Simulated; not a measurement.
# Fe³⁺ in [Ar] 3d5: an all-electron calculation

Wanted: eigenvalues, radial structure and energy terms of the iron ion Fe3+.

Method: scalar-relativistic Kohn-Sham, LDA (Slater exchange, Perdew-Wang correlation), spin-unpolarised, spherical densities, point nucleus. Code: a radial shooting solver on a logarithmic mesh, Libxc functionals.

### 1 What is computed

```
element       : iron (Z = 26)
charge        : +3
electrons     : 23
configuration : [Ar] 3d5
```

Outer shells as boxes (Hund's rule):

Fe³⁺
```
[Ar] core
3d [↑ ][↑ ][↑ ][↑ ][↑ ]
```

### 2 The run

Settings of this run:

```text
Z 26
configuration [Ar] 3d5
relativity scalar-relativistic
functional lda,pw
spin unpolarised
nucleus point
c 137.035999084
```

Run with:

```console
> python run_ks.py task.json out
```

This one command runs every case of the session in turn.

Q: Predict the outcome of this run.

The runs gave:

```
                        quantity                 value
                    total energy   -1267.98439 hartree
exchange-correlation share of it                4.12 %
                            −T/E                1.0116
          highest occupied level        3d, -43.518 eV
    most extended occupied level  3d, <r> = 0.988 bohr
 radius at density 0.001 e/bohr³             2.74 bohr
    maxima of the radial density                     3
         ionisation energy, NIST       54.91 (exp.) eV
```

3 principal shells are occupied and 3 maxima appear in the radial density. Relativity lifts −T/E to 1.012. Minus the highest eigenvalue, 43.518 eV, is 79 % of the tabulated ionisation energy (54.91 eV); the potential of a semilocal functional falls off too fast, so its top eigenvalue is too shallow. Spin polarisation and multiplet splitting are left out.

**Sources of the measured values.**

From NIST: ionisation energy of Fe³⁺ 54.91 ± 0.04 eV.

The run behind this took 0.07 s of wall time on one thread (processor not recorded).
